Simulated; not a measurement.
# Ni2Ge: a frozen normal mode

The task, for Ni2Ge: trace the energy along mode 4.

Computed with an electronic-structure code (DFT PBEsol, scalar-relativistic, plane waves, PAW, unless a step's input says otherwise).

1 further run of the same task is left out (set aside as unsound or not needed). Runs told in other sessions of the task aren't counted.

### Step 1. The starting structure

The structure is hexagonal, space group P6_3/mmc (No. 194). Conventional cell: a = 3.972 Å, b = 3.972 Å, c = 5.014 Å, α = 90.00°, β = 90.00°, γ = 120.00°. Ni (site symmetry -6m2) has 5 Ge at 2.29 to 2.51 Å and 6 Ni at 2.61 Å in its first shell of neighbours. Around Ni (site symmetry -3m) lie 8 Ni at 2.51 to 2.61 Å and 6 Ge at 2.61 Å. Ge (site symmetry -6m2) has 11 Ni at 2.29 to 2.61 Å in its first shell of neighbours.

As a file:

```
CELL_PARAMETERS angstrom
3.97196 0.00000 0.00000
-1.98598 3.43982 0.00000
0.00000 0.00000 5.01406
ATOMIC_POSITIONS crystal
Ni 0.66667 0.33333 0.25000
Ni 0.33333 0.66667 0.75000
Ni 0.00000 0.00000 0.00000
Ni 0.00000 0.00000 0.50000
Ge 0.66667 0.33333 0.75000
Ge 0.33333 0.66667 0.25000
```

It goes back to an entry of the Materials Project, which need not be the stable form.

This cell was relaxed beforehand with the same method: volume 11.42 Å³/atom, gap on the mesh none (metal).

### Step 2. The reference cell

Reference values: F = -31728.9088 eV; pressure 0.04 GPa; largest force 0.000 eV/Å; gap on the mesh none (metal). It was computed beforehand with the settings of the runs below.

### Step 3. Setting up a frozen normal mode

Mode 4 of the phonon run on this cell, counted from the lowest, is frozen in: each atom moves by x times its row below, so x is the largest displacement.

```
atom     ux     uy      uz
 Ni1  0.000  0.000   1.000
 Ni2  0.000  0.000  -1.000
 Ni3  0.000  0.000   0.000
 Ni4  0.000  0.000   0.000
 Ge5  0.000  0.000   0.887
 Ge6  0.000  0.000  -0.887
```

### Step 4. x = -0.300 Å

The input, input.yaml:

```yaml
crystal:
  lattice:
    - [3.9719628383, 0.0, 0.0]
    - [-1.9859814191, 3.4398207208, 0.0]
    - [0.0, 0.0, 5.014059427]
  atoms:
    - { symbol: Ni, position: [0.6666666667, 0.3333333333, 0.1901682401] }
    - { symbol: Ni, position: [0.3333333333, 0.6666666667, 0.8098317599] }
    - { symbol: Ni, position: [0.0, 0.0, 0.0] }
    - { symbol: Ni, position: [0.0, 0.0, 0.5] }
    - { symbol: Ge, position: [0.6666666667, 0.3333333333, 0.6969079107] }
    - { symbol: Ge, position: [0.3333333333, 0.6666666667, 0.3030920893] }
basis:
  ecutwfc: 420
kpoints:
  mp_grid: { grid: [12, 12, 10] }
hamiltonian:
  xc: pbesol
scf:
  occupations: { method: gaussian, width: 0.15 }
output:
  forces: true
  stress: true
  eigenvalues: true
```

Run with:

```sh
$ dft run input.yaml --threads 2 --pin off --max-ram 5120MiB --backend cpu --events-out ev --progress --plain --runs-dir out
```

The program printed (excerpt; [...] marks lines left out):

```text
Warning: RAYON_NUM_THREADS=2 ignored (pool sized by the plan → 2); use --threads N
[...]
Pseudopotentials: kind: paw
Pseudopotential: Ni, paw, valence charge 18, recommended cutoff 420 eV (normal), Ni.paw
Pseudopotential: Ge, paw, valence charge 14, recommended cutoff 420 eV (normal), Ge.paw
Functional definition: PBEsol
[...]
Crystal: 6 atoms, lattice volume = 68.506 Å³
Basis set: ecut = 420 eV, 1385 PW (Γ), exchange–correlation on 54×54×72 points (8 copies of the dense FFT grid, shifted against one another)
Bands: 60, of which v1, the nominal top of the filled ones, is band 50 counted from 1 (49 counted from 0)
Symmetry: 12 space group operations
Space group: P-3m1 (ITA 164), of the structure as read, at distance tolerance 4.1e-5 Å
k-points: 162 of 1440
[...]
SCF iter   1: F=—  HF=-31728.573455 eV  |F-HF|=—  |Δ(HF+E_count)|=         —  Δρ=1.86e-2  dr2=1.31e-1  ethr=1.77e-3  ⟨swp⟩=5.4  Hψ=29912  notcnv=0  defer=117
[...]
SCF iter   8: F=-31728.550723 eV  HF=-31728.550723 eV  |F-HF|=1.20e-8  |Δ(HF+E_count)|=   5.50e-8  Δρ=4.89e-6  dr2=1.69e-8  ethr=1.00e-10  ⟨swp⟩=7.5  Hψ=41325  notcnv=0
[...]
SCF converged after 8 iterations
Free energy (F): -31728.550723 eV
[...]
E sigma→0 (E₀):  -31728.529150 eV
Entropy (-TS):   -0.043146 eV (-7.191 meV/atom)
Fermi energy:    18.290629 eV
[...]
--- Forces (eV/Å), atoms counted from 1 ---
  atom   1  Ni     0.00000000    -0.00000000     0.50324059
  atom   2  Ni    -0.00000000     0.00000000    -0.50324059
  atom   3  Ni    -0.00000000    -0.00000000     0.00000000
  atom   4  Ni     0.00000000    -0.00000000     0.00000000
  atom   5  Ge    -0.00000000     0.00000000     0.77293046
  atom   6  Ge     0.00000000    -0.00000000    -0.77293046
[...]
--- Stress (GPa, compression-positive) ---
       -0.179348      -0.000000       0.000000
        0.000000      -0.179348      -0.000000
        0.000000      -0.000000      -1.241483
  P = ⅓ Tr σ = -0.5334 GPa (-5.334 kbar)
--- Band table (eV; the first three rows and the last of 162) ---
[...]
```

It took 24 s on 2 threads of Arm Neoverse V1, shared host; peak memory 0.72 GiB.

### Step 5. At x = 0.225 Å

The input, input.yaml:

```yaml
crystal:
  lattice:
    - [3.9719628383, 0.0, 0.0]
    - [-1.9859814191, 3.4398207208, 0.0]
    - [0.0, 0.0, 5.014059427]
  atoms:
    - { symbol: Ni, position: [0.6666666667, 0.3333333333, 0.29487382] }
    - { symbol: Ni, position: [0.3333333333, 0.6666666667, 0.70512618] }
    - { symbol: Ni, position: [0.0, 0.0, 0.0] }
    - { symbol: Ni, position: [0.0, 0.0, 0.5] }
    - { symbol: Ge, position: [0.6666666667, 0.3333333333, 0.789819067] }
    - { symbol: Ge, position: [0.3333333333, 0.6666666667, 0.210180933] }
basis:
  ecutwfc: 420
kpoints:
  mp_grid: { grid: [12, 12, 10] }
hamiltonian:
  xc: pbesol
scf:
  occupations: { method: gaussian, width: 0.15 }
output:
  forces: true
  stress: true
  eigenvalues: true
```

Run with:

```sh
$ dft run input.yaml --threads 2 --pin off --max-ram 5120MiB --backend cpu --events-out ev --progress --plain --runs-dir out
```

The program printed (excerpt; [...] marks lines left out):

```text
Warning: RAYON_NUM_THREADS=2 ignored (pool sized by the plan → 2); use --threads N
[...]
[... 4 set-up lines as earlier in the session ...]
[...]
Crystal: 6 atoms, lattice volume = 68.506 Å³
Basis set: ecut = 420 eV, 1385 PW (Γ), exchange–correlation on 54×54×72 points (8 copies of the dense FFT grid, shifted against one another)
Bands: 60, of which v1, the nominal top of the filled ones, is band 50 counted from 1 (49 counted from 0)
[... 2 set-up lines as earlier in the session ...]
k-points: 162 of 1440
[...]
SCF iter   1: F=—  HF=-31728.732882 eV  |F-HF|=—  |Δ(HF+E_count)|=         —  Δρ=1.98e-2  dr2=1.50e-1  ethr=1.77e-3  ⟨swp⟩=5.4  Hψ=29986  notcnv=0  defer=124
[...]
SCF iter   8: F=-31728.707969 eV  HF=-31728.707969 eV  |F-HF|=1.37e-8  |Δ(HF+E_count)|=   8.37e-8  Δρ=5.15e-6  dr2=1.99e-8  ethr=1.00e-10  ⟨swp⟩=7.6  Hψ=41947  notcnv=0
[...]
SCF converged after 8 iterations
Free energy (F): -31728.707969 eV
[...]
E sigma→0 (E₀):  -31728.687246 eV
Entropy (-TS):   -0.041447 eV (-6.908 meV/atom)
Fermi energy:    18.263852 eV
[...]
--- Forces (eV/Å), atoms counted from 1 ---
  atom   1  Ni    -0.00000000     0.00000000    -0.41382326
  atom   2  Ni     0.00000000    -0.00000000     0.41382326
  atom   3  Ni    -0.00000000     0.00000000     0.00000000
  atom   4  Ni     0.00000000    -0.00000000     0.00000000
  atom   5  Ge    -0.00000000     0.00000000    -0.54852711
  atom   6  Ge     0.00000000    -0.00000000     0.54852711
[...]
--- Stress (GPa, compression-positive) ---
       -0.327577      -0.000000      -0.000000
       -0.000000      -0.327577       0.000000
       -0.000000       0.000000      -0.614564
  P = ⅓ Tr σ = -0.4232 GPa (-4.232 kbar)
--- Band table (eV; the first three rows and the last of 162) ---
[...]
```

Run time: 25 s. Hardware: 2 threads of Arm Neoverse V1, shared host; peak memory 0.72 GiB.

### Step 6. At x = -0.150 Å

The input, input.yaml:

```yaml
crystal:
  lattice:
    - [3.9719628383, 0.0, 0.0]
    - [-1.9859814191, 3.4398207208, 0.0]
    - [0.0, 0.0, 5.014059427]
  atoms:
    - { symbol: Ni, position: [0.6666666667, 0.3333333333, 0.22008412] }
    - { symbol: Ni, position: [0.3333333333, 0.6666666667, 0.77991588] }
    - { symbol: Ni, position: [0.0, 0.0, 0.0] }
    - { symbol: Ni, position: [0.0, 0.0, 0.5] }
    - { symbol: Ge, position: [0.6666666667, 0.3333333333, 0.7234539553] }
    - { symbol: Ge, position: [0.3333333333, 0.6666666667, 0.2765460447] }
basis:
  ecutwfc: 420
kpoints:
  mp_grid: { grid: [12, 12, 10] }
hamiltonian:
  xc: pbesol
scf:
  occupations: { method: gaussian, width: 0.15 }
output:
  forces: true
  stress: true
  eigenvalues: true
```

Run with:

```sh
$ dft run input.yaml --threads 2 --pin off --max-ram 5120MiB --backend cpu --events-out ev --progress --plain --runs-dir out
```

The program printed (excerpt; [...] marks lines left out):

```text
[...]
SCF converged after 8 iterations
Free energy (F): -31728.820130 eV
[...]
E sigma→0 (E₀):  -31728.799356 eV
Entropy (-TS):   -0.041549 eV (-6.925 meV/atom)
Fermi energy:    18.249092 eV
[...]
--- Forces (eV/Å), atoms counted from 1 ---
  atom   1  Ni    -0.00000000     0.00000000     0.28827200
  atom   2  Ni     0.00000000    -0.00000000    -0.28827200
  atom   3  Ni     0.00000000     0.00000000     0.00000000
  atom   4  Ni     0.00000000     0.00000000     0.00000000
  atom   5  Ge    -0.00000000     0.00000000     0.34538244
  atom   6  Ge     0.00000000    -0.00000000    -0.34538244
[...]
--- Stress (GPa, compression-positive) ---
       -0.201858      -0.000000       0.000000
       -0.000000      -0.201858      -0.000000
        0.000000      -0.000000      -0.216285
  P = ⅓ Tr σ = -0.2067 GPa (-2.067 kbar)
--- Band table (eV; the first three rows and the last of 162) ---
[...]
```

Run time: 25 s. Hardware: 2 threads of Arm Neoverse V1, shared host; peak memory 0.72 GiB.

### Step 7. x = 0.075 Å

The input, input.yaml:

```yaml
crystal:
  lattice:
    - [3.9719628383, 0.0, 0.0]
    - [-1.9859814191, 3.4398207208, 0.0]
    - [0.0, 0.0, 5.014059427]
  atoms:
    - { symbol: Ni, position: [0.6666666667, 0.3333333333, 0.26495794] }
    - { symbol: Ni, position: [0.3333333333, 0.6666666667, 0.73504206] }
    - { symbol: Ni, position: [0.0, 0.0, 0.0] }
    - { symbol: Ni, position: [0.0, 0.0, 0.5] }
    - { symbol: Ge, position: [0.6666666667, 0.3333333333, 0.7632730223] }
    - { symbol: Ge, position: [0.3333333333, 0.6666666667, 0.2367269777] }
basis:
  ecutwfc: 420
kpoints:
  mp_grid: { grid: [12, 12, 10] }
hamiltonian:
  xc: pbesol
scf:
  occupations: { method: gaussian, width: 0.15 }
output:
  forces: true
  stress: true
  eigenvalues: true
```

Run with:

```sh
$ dft run input.yaml --threads 2 --pin off --max-ram 5120MiB --backend cpu --events-out ev --progress --plain --runs-dir out
```

The program printed (excerpt; [...] marks lines left out):

```text
Warning: RAYON_NUM_THREADS=2 ignored (pool sized by the plan → 2); use --threads N
[...]
[... 4 set-up lines as earlier in the session ...]
[...]
Crystal: 6 atoms, lattice volume = 68.506 Å³
Basis set: ecut = 420 eV, 1385 PW (Γ), exchange–correlation on 54×54×72 points (8 copies of the dense FFT grid, shifted against one another)
Bands: 60, of which v1, the nominal top of the filled ones, is band 50 counted from 1 (49 counted from 0)
[... 2 set-up lines as earlier in the session ...]
k-points: 162 of 1440
[...]
SCF iter   1: F=—  HF=-31728.916658 eV  |F-HF|=—  |Δ(HF+E_count)|=         —  Δρ=2.24e-2  dr2=1.96e-1  ethr=1.77e-3  ⟨swp⟩=5.4  Hψ=30101  notcnv=0  defer=110
[...]
SCF iter   8: F=-31728.886757 eV  HF=-31728.886757 eV  |F-HF|=2.60e-8  |Δ(HF+E_count)|=   7.06e-8  Δρ=6.16e-6  dr2=3.03e-8  ethr=1.00e-10  ⟨swp⟩=7.7  Hψ=43469  notcnv=0
[...]
SCF converged after 8 iterations
Free energy (F): -31728.886757 eV
[...]
E sigma→0 (E₀):  -31728.865550 eV
Entropy (-TS):   -0.042414 eV (-7.069 meV/atom)
Fermi energy:    18.242780 eV
[...]
--- Forces (eV/Å), atoms counted from 1 ---
  atom   1  Ni    -0.00000000     0.00000000    -0.14762980
  atom   2  Ni     0.00000000    -0.00000000     0.14762980
  atom   3  Ni     0.00000000    -0.00000000     0.00000000
  atom   4  Ni     0.00000000     0.00000000     0.00000000
  atom   5  Ge    -0.00000000     0.00000000    -0.16582132
  atom   6  Ge     0.00000000    -0.00000000     0.16582132
[...]
--- Stress (GPa, compression-positive) ---
       -0.037613      -0.000000      -0.000000
       -0.000000      -0.037613       0.000000
       -0.000000       0.000000       0.000449
  P = ⅓ Tr σ = -0.0249 GPa (-0.249 kbar)
--- Band table (eV; the first three rows and the last of 162) ---
[...]
```

Wall time 27 s (2 threads of Arm Neoverse V1, shared host); peak memory 0.72 GiB.

(Part 1 of 2 ends here.)
